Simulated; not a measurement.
CdO2, 6 atoms in the cell. The structure is monoclinic, space group Cm (No. 8). Conventional cell: a = 5.429 Å, b = 11.905 Å, c = 3.652 Å, α = 90.00°, β = 131.98°, γ = 90.00°. Cd (site symmetry 1) is surrounded by 6 O at 2.23 to 2.33 Å. Around O (site symmetry 1) lie 4 Cd at 2.26 to 2.33 Å. Around O (site symmetry m) lie 1 O at 2.19 Å and 2 Cd at 2.23 Å. O (site symmetry m) is surrounded by 1 O at 2.19 Å and 2 Cd at 2.26 Å. The cell comes from a database or a generator and needn't be the stable form of this composition.

```yaml
Program: an electronic-structure code
Task: relaxation of cell and atoms
Functional: PBEsol
Potentials_or_basis: built-in PAW
Cutoff: "420 eV (not typed: the program's choice for these potentials)"
k_mesh: 7 × 7 × 10
Occupations: fermi-dirac, width 0.05 eV
Spin: no spin polarisation
Target_pressure_GPa: 0
```

Potentials or basis: built-in PAW.

Run with:

```bash
$ dft run input.yaml --threads 2 --pin off --max-ram 5632MiB --backend cpu --events-out ev --progress --plain --runs-dir out
```

Hardware: 2 threads of Intel(R) Xeon(R) Platinum 8259CL CPU @ 2.50GHz (Skylake/Cascade Lake), on a shared host.

Task: Estimate the wall time of this run.

Result: Run time: 8.6 min on 2 threads of Intel(R) Xeon(R) Platinum 8259CL CPU @ 2.50GHz (Skylake/Cascade Lake), with other jobs on the host, peak memory 0.72 GiB. Counts: scf iterations 138, plane waves 1759, k points 144, bands 39, ion steps 17.
